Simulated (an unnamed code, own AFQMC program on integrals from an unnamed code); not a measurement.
**ZnSiC₃H₁₀O₂ (singlet): quantum Monte Carlo beside coupled cluster, def2-SVP**

Aim: compute ZnSiC₃H₁₀O₂ (singlet) with auxiliary-field quantum Monte Carlo on the same integrals as coupled cluster, and set the energies side by side.

Program: unnamed code, Gaussian basis, and an in-house AFQMC program on its integrals; all values are calculated. Level of theory: def2-SVP, frozen cores. These are calculated values, not measurements.

The runs, in order: CCSD(T) on RHF; PBE (unrestricted); r2SCAN (unrestricted); PBE0 (unrestricted); CCSD(T) on RHF; B3LYP (unrestricted); wB97M-V (unrestricted); B2PLYP (unrestricted); Phaseless AFQMC, CISD trial on RHF; UHF.

**1. The system**

The geometry is a PBE0/def2-SVP stationary point (not a proven minimum). Outer-core shells of the metal stay frozen.

17 atoms, charge 0, spin multiplicity 1.

Atoms are counted from 1 here; the program's logs count them from 0.

Bond lengths: C1–C2 1.522 Å, C1–H8 1.101 Å, C1–H9 1.107 Å, C1–H10 1.100 Å, C2–C3 1.522 Å, C2–O4 1.399 Å, C2–H11 1.109 Å, C3–H12 1.100 Å, C3–H13 1.101 Å, C3–H14 1.107 Å, O4–Zn5 1.773 Å, Zn5–O6 1.762 Å, O6–Si7 1.641 Å, Si7–H15 1.501 Å, Si7–H16 1.495 Å, Si7–H17 1.502 Å. Angles: C2–C1–H8 112.3°, C2–C1–H9 110.2°, C2–C1–H10 110.2°, H8–C1–H9 107.5°, H8–C1–H10 108.5°, H9–C1–H10 108.0°, C1–C2–C3 112.0°, C1–C2–O4 111.3°, C1–C2–H11 107.8°, C3–C2–O4 111.4°, C3–C2–H11 107.8°, O4–C2–H11 106.2°, C2–C3–H12 110.3°, C2–C3–H13 112.3°, C2–C3–H14 110.2°, H12–C3–H13 108.5°, H12–C3–H14 108.1°, H13–C3–H14 107.4° and more.

Geometry (Å):

```
C     1.2950   -1.7546   -0.0943
C    -0.0742   -1.8700    0.5597
C    -0.0932   -1.2625    1.9552
O    -1.0732   -1.3180   -0.2502
Zn   -1.1257    0.4053   -0.6645
O    -1.4111    2.0718   -1.1605
Si   -0.6463    3.4353   -1.6583
H     2.0791   -2.2685    0.4837
H     1.5887   -0.6911   -0.1801
H     1.2705   -2.1839   -1.1070
H    -0.3152   -2.9478    0.6553
H    -1.0987   -1.3470    2.3938
H     0.6254   -1.7490    2.6335
H     0.1710   -0.1886    1.9073
H     0.1280    4.0794   -0.5458
H    -1.6471    4.4269   -2.1581
H     0.3269    3.1623   -2.7695
```

**2. CCSD(T) on RHF**

in.yaml

```yaml
crystal:
  periodic: [false, false, false]
  atoms:
    - {symbol: C, position_ang: [1.295020, -1.754601, -0.094296]}
    - {symbol: C, position_ang: [-0.074229, -1.869991, 0.559671]}
    - {symbol: C, position_ang: [-0.093222, -1.262463, 1.955236]}
    - {symbol: O, position_ang: [-1.073151, -1.318020, -0.250176]}
    - {symbol: Zn, position_ang: [-1.125718, 0.405266, -0.664537]}
    - {symbol: O, position_ang: [-1.411100, 2.071803, -1.160460]}
    - {symbol: Si, position_ang: [-0.646322, 3.435251, -1.658349]}
    - {symbol: H, position_ang: [2.079111, -2.268474, 0.483695]}
    - {symbol: H, position_ang: [1.588731, -0.691085, -0.180070]}
    - {symbol: H, position_ang: [1.270500, -2.183866, -1.107043]}
    - {symbol: H, position_ang: [-0.315163, -2.947768, 0.655283]}
    - {symbol: H, position_ang: [-1.098713, -1.347014, 2.393761]}
    - {symbol: H, position_ang: [0.625439, -1.749011, 2.633462]}
    - {symbol: H, position_ang: [0.170969, -0.188622, 1.907284]}
    - {symbol: H, position_ang: [0.128011, 4.079371, -0.545842]}
    - {symbol: H, position_ang: [-1.647064, 4.426910, -2.158141]}
    - {symbol: H, position_ang: [0.326902, 3.162293, -2.769508]}
basis:
  gaussian: {orbitals: def2-SVP}
magnetization: {spin_polarized: false}
correlation: {method: ccsd_t, electrons: outside_noble_gas, hamiltonian_folder: ham}
```

The run is started by

```console
$ dft run in.yaml --threads 2 --pin off --events-out ev --progress --plain --max-ram 34560MiB --backend cuda --devices 0, --max-vram 37GiB
```

The log of the run:

```text
Functional definition: HF
  name "HF"
  cite "Fock, Z. Phys. 61, 126 (1930) doi:10.1007/BF01340294"
  parent pbe
  exchange = exact_x
  correlation = 0
1673 factors; integrals over basis functions are off by at most 1.2e-3 eV
mean field evaluation 1: about -63543.6881 eV, gradient 5.2e1 eV
mean field evaluation 2: about -63543.8510 eV, gradient 5.2e1 eV
mean field evaluation 4: about -63549.8903 eV, gradient 5.4e0 eV
mean field evaluation 8: about -63549.9842 eV, gradient 1.3e-1 eV
mean field evaluation 16: about -63547.7253 eV, gradient 3.4e1 eV
mean field -63549.98423209 eV, -2335.4188448028 hartree, gradient 1.7e-6 eV, S^2 0.000000; 0 other end points of the search recorded, 0 dependent functions left out
19 core orbitals not correlated: weight in the atoms' cores, before any rotation towards them, 1.000 or more for the frozen orbitals, at most 0.000 for the correlated occupied ones
reference -63549.98423209 eV, -2335.4188448028 hartree; 25, 25 occupied and 125, 125 virtual orbitals, 1673 factors
second order -32.83522312 eV of doubles, -0.00000000 eV of singles
cycle   1  -32.88456267 eV  change   -4.9e-2 eV  update   1.5e-1
cycle   2  -33.80646154 eV  change   -9.2e-1 eV  update   4.7e-2
cycle   3  -34.05074441 eV  change   -2.4e-1 eV  update   2.5e-2
cycle   4  -34.03790823 eV  change    1.3e-2 eV  update   6.9e-3
cycle   5  -34.03363346 eV  change    4.3e-3 eV  update   3.6e-3
cycle   6  -34.03459904 eV  change   -9.7e-4 eV  update   1.1e-3
cycle   7  -34.03383454 eV  change    7.6e-4 eV  update   4.5e-4
cycle   8  -34.03368354 eV  change    1.5e-4 eV  update   1.4e-4
cycle   9  -34.03373823 eV  change   -5.5e-5 eV  update   6.3e-5
cycle  10  -34.03375322 eV  change   -1.5e-5 eV  update   2.3e-5
perturbative correction -0.91806633 eV, -0.0337383155 hartree
Total energy: -63584.93605165 eV, -2336.7033004803 hartree
```

Run time: 3.6 s. Hardware: 1 × NVIDIA H100 80GB HBM3 with 2 threads of AMD EPYC 7R13 (Zen 3), shared host; peak host memory 0.8 GiB.

From the report: correlation -34.9518 eV; T1 0.014; largest double amplitude 0.02.

This run also writes the integrals to the folder ham.

**3. PBE (unrestricted)**

in.yaml: that of step 2 with these lines changed.

```diff
@@ -22,3 +22,4 @@
   gaussian: {orbitals: def2-SVP}
-magnetization: {spin_polarized: false}
-correlation: {method: ccsd_t, electrons: outside_noble_gas, hamiltonian_folder: ham}
+magnetization: {spin_polarized: true, initial_magnetization: 0}
+hamiltonian: {xc: {name: PBE}}
+output: {orbitals: {seedname: orbitals}}
```

The run is started by

```console
$ dft run in.yaml --threads 2 --pin off --events-out ev --progress --plain --max-ram 11520MiB --backend cpu
```

The log of the run:

```text
Functional definition: PBE
  name "PBE"
  cite "Perdew, Burke & Ernzerhof, Phys. Rev. Lett. 77, 3865 (1996) doi:10.1103/PhysRevLett.77.3865"
  parent pbe
  parameter kappa = 0.804
  parameter beta = 0.06672455060314922
  exchange = pbe_x(kappa = kappa, mu = beta*pi^2/3)
  correlation = pbe_c(beta = beta)
1894 factors; their error is unknown
mean field evaluation 1: about -63609.2672 eV, gradient 7.6e1 eV
mean field evaluation 2: about -63481.7367 eV, gradient 1.8e2 eV
mean field evaluation 4: about -63630.9176 eV, gradient 1.7e1 eV
mean field evaluation 8: about -63631.8930 eV, gradient 1.9e-1 eV
mean field evaluation 16: about -63631.7883 eV, gradient 1.5e-3 eV
mean field -63631.78833705 eV, -2338.4250902113 hartree, gradient 2.5e-5 eV, S^2 0.000000; 0 other end points of the search recorded, 0 dependent functions left out
reference -63631.78839225 eV, -2338.4250922399 hartree; 44, 44 occupied and 125, 125 virtual orbitals, 1894 factors
Total energy: -63631.78839225 eV, -2338.4250922399 hartree
```

Wall time 5.5 s (2 threads of AMD EPYC 7R13 (Zen 3), shared host); peak memory 0.74 GiB.

From the report: ⟨S²⟩ of the determinant 0.000 (pure singlet: 0.00).

**4. r2SCAN (unrestricted)**

in.yaml: that of step 3 with these lines changed.

```diff
@@ -23,3 +23,2 @@
 magnetization: {spin_polarized: true, initial_magnetization: 0}
-hamiltonian: {xc: {name: PBE}}
-output: {orbitals: {seedname: orbitals}}
+hamiltonian: {xc: {name: r2SCAN}}
```

Launched as before.

The log of the run:

```text
Functional definition: r2SCAN
  name "r2SCAN"
  cite "Furness, Kaplan, Ning, Perdew & Sun, J. Phys. Chem. Lett. 11, 8208 (2020) doi:10.1021/acs.jpclett.0c02405"
  cite "Furness, Kaplan, Ning, Perdew & Sun, J. Phys. Chem. Lett. 11, 9248 (2020) doi:10.1021/acs.jpclett.0c03077"
  parent r2scan
  parameter k0 = 0.174
  parameter k1 = 0.065
  parameter a1 = 4.9479
  exchange = r2scan_x(k0 = k0, k1 = k1, a1 = a1)
  correlation = r2scan_c
1894 factors; their error is unknown
mean field evaluation 1: about -63629.2155 eV, gradient 6.8e1 eV
mean field evaluation 2: about -63553.7697 eV, gradient 1.5e2 eV
mean field evaluation 4: about -63646.9622 eV, gradient 1.2e1 eV
mean field evaluation 8: about -63647.4860 eV, gradient 9.1e-2 eV
mean field evaluation 16: about -63647.3809 eV, gradient 1.8e-4 eV
mean field -63647.38092184 eV, -2338.9981071335 hartree, gradient 2.6e-5 eV, S^2 0.000000; 0 other end points of the search recorded, 0 dependent functions left out
reference -63647.38094374 eV, -2338.9981079382 hartree; 44, 44 occupied and 125, 125 virtual orbitals, 1894 factors
Total energy: -63647.38094374 eV, -2338.9981079382 hartree
```

It took 10 s on 2 threads of AMD EPYC 7R13 (Zen 3), shared host; peak memory 0.74 GiB.

From the report: ⟨S²⟩ of the determinant 0.000 (pure singlet: 0.00).

**5. PBE0 (unrestricted)**

in.yaml: that of step 4 with these lines changed.

```diff
@@ -23,2 +23,3 @@
 magnetization: {spin_polarized: true, initial_magnetization: 0}
-hamiltonian: {xc: {name: r2SCAN}}
+hamiltonian: {xc: {name: PBE0}}
+output: {orbitals: {seedname: orbitals}}
```

Same command.

The log of the run:

```text
Functional definition: PBE0
  name "PBE0"
  cite "Adamo & Barone, J. Chem. Phys. 110, 6158 (1999) doi:10.1063/1.478522"
  cite "Perdew, Burke & Ernzerhof, Phys. Rev. Lett. 77, 3865 (1996) doi:10.1103/PhysRevLett.77.3865"
  parent pbe
  parameter a = 0.25
  parameter kappa = 0.804
  parameter beta = 0.06672455060314922
  exchange = (1 - a)*pbe_x(kappa = kappa, mu = beta*pi^2/3) + a*exact_x
  correlation = pbe_c(beta = beta)
1673 factors; integrals over basis functions are off by at most 1.2e-3 eV
mean field evaluation 1: about -63619.9416 eV, gradient 5.9e1 eV
mean field evaluation 2: about -63592.8773 eV, gradient 1.0e2 eV
mean field evaluation 4: about -63633.6176 eV, gradient 4.6e0 eV
mean field evaluation 8: about -63634.0480 eV, gradient 7.2e-1 eV
mean field evaluation 16: about -63634.0509 eV, gradient 2.1e-4 eV
mean field -63634.05093132 eV, -2338.5082390172 hartree, gradient 3.2e-5 eV, S^2 0.000000; 0 other end points of the search recorded, 0 dependent functions left out
reference -63634.05097403 eV, -2338.5082405868 hartree; 44, 44 occupied and 125, 125 virtual orbitals, 1673 factors
Total energy: -63634.05097403 eV, -2338.5082405868 hartree
```

Run time: 7.5 s. Hardware: 2 threads of AMD EPYC 7R13 (Zen 3), shared host; peak memory 0.82 GiB.

From the report: ⟨S²⟩ of the determinant 0.000 (pure singlet: 0.00).

**6. CCSD(T) on RHF**

in.yaml: that of step 5 with these lines changed.

```diff
@@ -21,5 +21,4 @@
 basis:
-  gaussian: {orbitals: def2-SVP}
-magnetization: {spin_polarized: true, initial_magnetization: 0}
-hamiltonian: {xc: {name: PBE0}}
-output: {orbitals: {seedname: orbitals}}
+  gaussian: {orbitals: def2-TZVPP}
+magnetization: {spin_polarized: false}
+correlation: {method: ccsd_t, electrons: outside_noble_gas}
```

The run is started by

```console
$ dft run in.yaml --threads 2 --pin off --events-out ev --progress --plain --max-ram 34560MiB --backend cuda --devices 0, --max-vram 37GiB
```

The log of the run, cut to the lines that bear on the results:

```text
Functional definition: HF
  name "HF"
  cite "Fock, Z. Phys. 61, 126 (1930) doi:10.1007/BF01340294"
  parent pbe
[...]
2425 factors; integrals over basis functions are off by at most 1.1e-3 eV
[...]
mean field -63568.11140123 eV, -2336.0850059816 hartree, gradient 2.5e-6 eV, S^2 0.000000; 0 other end points of the search recorded, 0 dependent functions left out
19 core orbitals not correlated: weight in the atoms' cores, before any rotation towards them, 1.000 or more for the frozen orbitals, at most 0.000 for the correlated occupied ones
reference -63568.11140123 eV, -2336.0850059816 hartree; 25, 25 occupied and 357, 357 virtual orbitals, 2425 factors
second order -44.48883097 eV of doubles, -0.00000000 eV of singles
cycle   1  -43.12132238 eV  change     1.4e0 eV  update   1.7e-1
[...]
cycle  12  -44.59606739 eV  change   -2.1e-5 eV  update   7.2e-6
perturbative correction -1.61567807 eV, -0.0593750739 hartree
Total energy: -63614.32314669 eV, -2337.7832563040 hartree
```

Wall time 22 s (1 × NVIDIA H100 80GB HBM3 with 2 threads of AMD EPYC 7R13 (Zen 3), shared host); peak host memory 0.91 GiB.

From the report: correlation -46.2117 eV; T1 0.015; largest double amplitude 0.01.

**7. B3LYP (unrestricted)**

in.yaml: that of step 6 with these lines changed.

```diff
@@ -21,4 +21,4 @@
 basis:
-  gaussian: {orbitals: def2-TZVPP}
-magnetization: {spin_polarized: false}
-correlation: {method: ccsd_t, electrons: outside_noble_gas}
+  gaussian: {orbitals: def2-SVP}
+magnetization: {spin_polarized: true, initial_magnetization: 0}
+hamiltonian: {xc: {name: B3LYP}}
```

The run is started by

```console
$ dft run in.yaml --threads 2 --pin off --events-out ev --progress --plain --max-ram 11520MiB --backend cpu
```

The log of the run, cut to the lines that bear on the results:

```text
Functional definition: B3LYP
  name "B3LYP"
  cite "Stephens, Devlin, Chabalowski & Frisch, J. Phys. Chem. 98, 11623 (1994) doi:10.1021/j100096a001"
  cite "Becke, Phys. Rev. A 38, 3098 (1988) doi:10.1103/PhysRevA.38.3098"
  cite "Lee, Yang & Parr, Phys. Rev. B 37, 785 (1988) doi:10.1103/PhysRevB.37.785"
  cite "Vosko, Wilk & Nusair, Can. J. Phys. 58, 1200 (1980) doi:10.1139/p80-159"
[...]
1673 factors; integrals over basis functions are off by at most 1.2e-3 eV
[...]
mean field -63654.48852863 eV, -2339.2593068651 hartree, gradient 4.6e-5 eV, S^2 0.000000; 0 other end points of the search recorded, 0 dependent functions left out
reference -63654.48887287 eV, -2339.2593195158 hartree; 44, 44 occupied and 125, 125 virtual orbitals, 1673 factors
Total energy: -63654.48887287 eV, -2339.2593195158 hartree
```

It took 7 s on 2 threads of AMD EPYC 7R13 (Zen 3), shared host; peak memory 0.82 GiB.

From the report: ⟨S²⟩ of the determinant 0.000 (pure singlet: 0.00).

**8. wB97M-V (unrestricted)**

in.yaml: that of step 7 with these lines changed.

```diff
@@ -23,2 +23,3 @@
 magnetization: {spin_polarized: true, initial_magnetization: 0}
-hamiltonian: {xc: {name: B3LYP}}
+hamiltonian: {xc: {name: wB97M-V}}
+output: {orbitals: {seedname: orbitals}}
```

The command is unchanged.

The log of the run, cut to the lines that bear on the results:

```text
Functional definition: wB97M-V
  name "wB97M-V"
  cite "Mardirossian & Head-Gordon, J. Chem. Phys. 144, 214110 (2016) doi:10.1063/1.4952647"
  cite "Becke, J. Chem. Phys. 107, 8554 (1997) doi:10.1063/1.475007"
  cite "Vydrov & Van Voorhis, J. Chem. Phys. 133, 244103 (2010) doi:10.1063/1.3521275"
  # Of w^i u^j: cxij and so on, Table III.
[...]
  gx(w, u) = 1 - cx + cx01*u + cx10*w
  gss(w, u) = css00 + css04*u^4 + css10*w + css20*w^2 + css43*w^4*u^3
  gos(w, u) = cos00 + cos10*w + (cos20 + cos21*u)*w^2 + (cos60 + cos61*u)*w^6
[...]
      + integral(e_c_pw_mod_opposite_spin*gos(b97_w_opposite, b97_u_opposite)) + vv10(b, c)
1673 factors; integrals over basis functions are off by at most 1.2e-3 eV
444 factors; integrals over basis functions are off by at most 1.4e-5 eV
[...]
mean field -63645.90926024 eV, -2338.9440245670 hartree, gradient 6.9e-5 eV, S^2 0.000000; 0 other end points of the search recorded, 0 dependent functions left out
reference -63645.90932770 eV, -2338.9440270461 hartree; 44, 44 occupied and 125, 125 virtual orbitals, 1673 factors
Total energy: -63645.90932770 eV, -2338.9440270461 hartree
```

It took 25 s on 2 threads of AMD EPYC 7R13 (Zen 3), shared host; peak memory 3.3 GiB.

From the report: ⟨S²⟩ of the determinant 0.000 (pure singlet: 0.00).

**9. B2PLYP (unrestricted)**

in.yaml: that of step 8 with these lines changed.

```diff
@@ -23,3 +23,3 @@
 magnetization: {spin_polarized: true, initial_magnetization: 0}
-hamiltonian: {xc: {name: wB97M-V}}
-output: {orbitals: {seedname: orbitals}}
+hamiltonian: {xc: {name: B2PLYP}}
+correlation: {electrons: outside_noble_gas}
```

Same command.

The log of the run, cut to the lines that bear on the results:

```text
Functional definition: B2PLYP
  name "B2PLYP"
  cite "Grimme, J. Chem. Phys. 124, 034108 (2006) doi:10.1063/1.2148954"
  cite "Becke, Phys. Rev. A 38, 3098 (1988) doi:10.1103/PhysRevA.38.3098"
  cite "Lee, Yang & Parr, Phys. Rev. B 37, 785 (1988) doi:10.1103/PhysRevB.37.785"
[...]
1673 factors; integrals over basis functions are off by at most 1.2e-3 eV
[...]
mean field -63621.66924485 eV, -2338.0532204320 hartree, gradient 8.0e-6 eV, S^2 0.000000; 0 other end points of the search recorded, 0 dependent functions left out
19 core orbitals not correlated: weight in the atoms' cores, before any rotation towards them, 1.000 or more for the frozen orbitals, at most 0.000 for the correlated occupied ones
reference -63621.66946676 eV, -2338.0532285871 hartree; 25, 25 occupied and 125, 125 virtual orbitals, 1673 factors
second order -39.87031646 eV of doubles, -0.00000000 eV of singles
Total energy: -63632.43445221 eV, -2338.4488345054 hartree
```

It took 10 s on 2 threads of AMD EPYC 7R13 (Zen 3), shared host; peak memory 9.2 GiB.

From the report: ⟨S²⟩ of the determinant 0.000 (pure singlet: 0.00).

**10. Phaseless AFQMC, CISD trial on RHF**

It reads the integrals that the CCSD(T) run on this determinant wrote.

The run is started by

```console
$ afqmc ham --method phaseless --trial cisd --walkers 500 --populations 10 --least-time 60 --time-step 0.005 --steps-per-block 50 --equilibration-blocks 40 --max-blocks 4000 --target-error 0.00042 --factor-cut 1e-05 --seed 2227 --release-times 0.21,0.42,0.63,0.9 --release-step 0.03 --release-every 5 --taylor-order 6
```

The log of the run:

```text
orbitals 150  electrons 25 25  factors 1300 of 1673
reference energy -2335.41884480 Eh
CCSD correlation -1.25071765 Eh in 13 cycles, weight of the determinant in the CISD state 0.7078
energy of the start -2336.669565 Eh
 block  time / (1/Eh)  mean weight  energy / Eh
     1     0.250  0.9993  -2336.603929
     2     0.500  1.0002  -2336.641337
     3     0.750  1.0009  -2336.669217
     4     1.000  1.0004  -2336.673754
     5     1.250  0.9968  -2336.685947
     6     1.500  0.9997  -2336.687496
     7     1.750  0.9994  -2336.699581
     8     2.000  0.9997  -2336.698450
     9     2.250  0.9980  -2336.702815
    10     2.500  0.9995  -2336.704228
    13     3.250  0.9989  -2336.701377
    16     4.000  0.9945  -2336.718875
    19     4.750  1.0018  -2336.713403
    22     5.500  1.0005  -2336.721936
    25     6.250  0.9999  -2336.709909
    28     7.000  0.9991  -2336.706320
    31     7.750  0.9975  -2336.713542
    34     8.500  0.9997  -2336.704246
    37     9.250  1.0004  -2336.718954
    40    10.000  0.9993  -2336.698810
    43    10.750  1.0016  -2336.687101
    46    11.500  1.0021  -2336.706095
    49    12.250  1.0003  -2336.701560
    52    13.000  0.9987  -2336.695304
    55    13.750  0.9991  -2336.699769
    58    14.500  0.9997  -2336.710674
    61    15.250  0.9987  -2336.715386
    64    16.000  0.9996  -2336.709857
    67    16.750  0.9989  -2336.691274
    70    17.500  0.9977  -2336.678287
    73    18.250  0.9997  -2336.706329
    76    19.000  1.0001  -2336.713414
    79    19.750  0.9989  -2336.712543
    82    20.500  1.0011  -2336.698859
    85    21.250  0.9991  -2336.707576
    88    22.000  1.0007  -2336.692948
    91    22.750  0.9997  -2336.695427
    94    23.500  0.9995  -2336.696425
    97    24.250  1.0016  -2336.701696
   100    25.000  1.0007  -2336.712296
   103    25.750  0.9994  -2336.705378
   106    26.500  1.0004  -2336.697741
   109    27.250  1.0027  -2336.717871
   112    28.000  1.0005  -2336.704150
   115    28.750  0.9996  -2336.718276
   118    29.500  0.9987  -2336.698781
   121    30.250  1.0011  -2336.705675
   124    31.000  0.9969  -2336.713904
   127    31.750  1.0022  -2336.710095
error from the spread of 10 populations
released: time / (1/Eh)  energy / Eh  error  mean overlap
  0.21  -2336.702880  0.001800  1.0051
  0.42  -2336.706719  0.002866  1.0010
  0.63  -2336.704740  0.003875  0.9969
  0.90  -2336.706068  0.006023  1.0024
energy -2336.704650 +/- 0.001029 Eh
```

Energy -63584.9728 ± 0.0280 eV. Caveats: constraint bias not in the error; error above the target.

**11. UHF**

in.yaml: that of step 9 with these lines changed.

```diff
@@ -23,3 +23,3 @@
 magnetization: {spin_polarized: true, initial_magnetization: 0}
-hamiltonian: {xc: {name: B2PLYP}}
-correlation: {electrons: outside_noble_gas}
+hamiltonian: {xc: hf}
+output: {orbitals: {seedname: orbitals}}
```

The run is started by

```console
$ dft run in.yaml --threads 2 --pin off --events-out ev --progress --plain --max-ram 34560MiB --backend cuda --devices 0, --max-vram 37GiB
```

The log of the run:

```text
Functional definition: HF
  name "HF"
  cite "Fock, Z. Phys. 61, 126 (1930) doi:10.1007/BF01340294"
  parent pbe
  exchange = exact_x
  correlation = 0
1673 factors; integrals over basis functions are off by at most 1.2e-3 eV
mean field evaluation 1: about -63543.6881 eV, gradient 3.7e1 eV
mean field evaluation 2: about -63543.8510 eV, gradient 3.7e1 eV
mean field evaluation 4: about -63549.8903 eV, gradient 3.8e0 eV
mean field evaluation 8: about -63549.9842 eV, gradient 5.7e-4 eV
mean field -63549.98423209 eV, -2335.4188448028 hartree, gradient 3.0e-5 eV, S^2 0.000000; 0 other end points of the search recorded, 0 dependent functions left out
reference -63549.98423209 eV, -2335.4188448028 hartree; 44, 44 occupied and 125, 125 virtual orbitals, 1673 factors
Total energy: -63549.98423209 eV, -2335.4188448028 hartree
```

It took 2.4 s on 1 × NVIDIA H100 80GB HBM3 with 2 threads of AMD EPYC 7R13 (Zen 3), shared host; peak host memory 9.2 GiB.

From the report: ⟨S²⟩ of the determinant 0.000 (pure singlet: 0.00).

**12. AFQMC on the ladder**

On the RHF determinant, counted from CCSD(T) (a yardstick, not exact):

```csv
level,energy (eV),from CCSD(T) (kcal/mol),statistical error (kcal/mol)
HF,-63549.9842,+806.01,
MP2,-63582.8195,+48.81,
CCSD,-63584.0180,+21.17,
CCSD(T),-63584.9361,0.00,
"Phaseless AFQMC, CISD trial, step 0.005, 500 walkers",-63584.9728,-0.85,0.65
```

The functionals' totals stand on their own zeros and serve differences with other points: PBE -63631.788 eV; r2SCAN -63647.381 eV; PBE0 -63634.051 eV; B3LYP -63654.489 eV; wB97M-V -63645.909 eV; B2PLYP -63632.434 eV.

**13. What came out**

| quantity | value |
| --- | --- |
| Phaseless AFQMC, CISD trial on RHF from CCSD(T) | -0.85 ± 0.65 kcal/mol |

In words: On RHF the phaseless walk with the CISD trial lies -0.85 kcal/mol from CCSD(T), within three error bars. Error bars are statistical and leave out the constraint, the time step and what remains of the start.
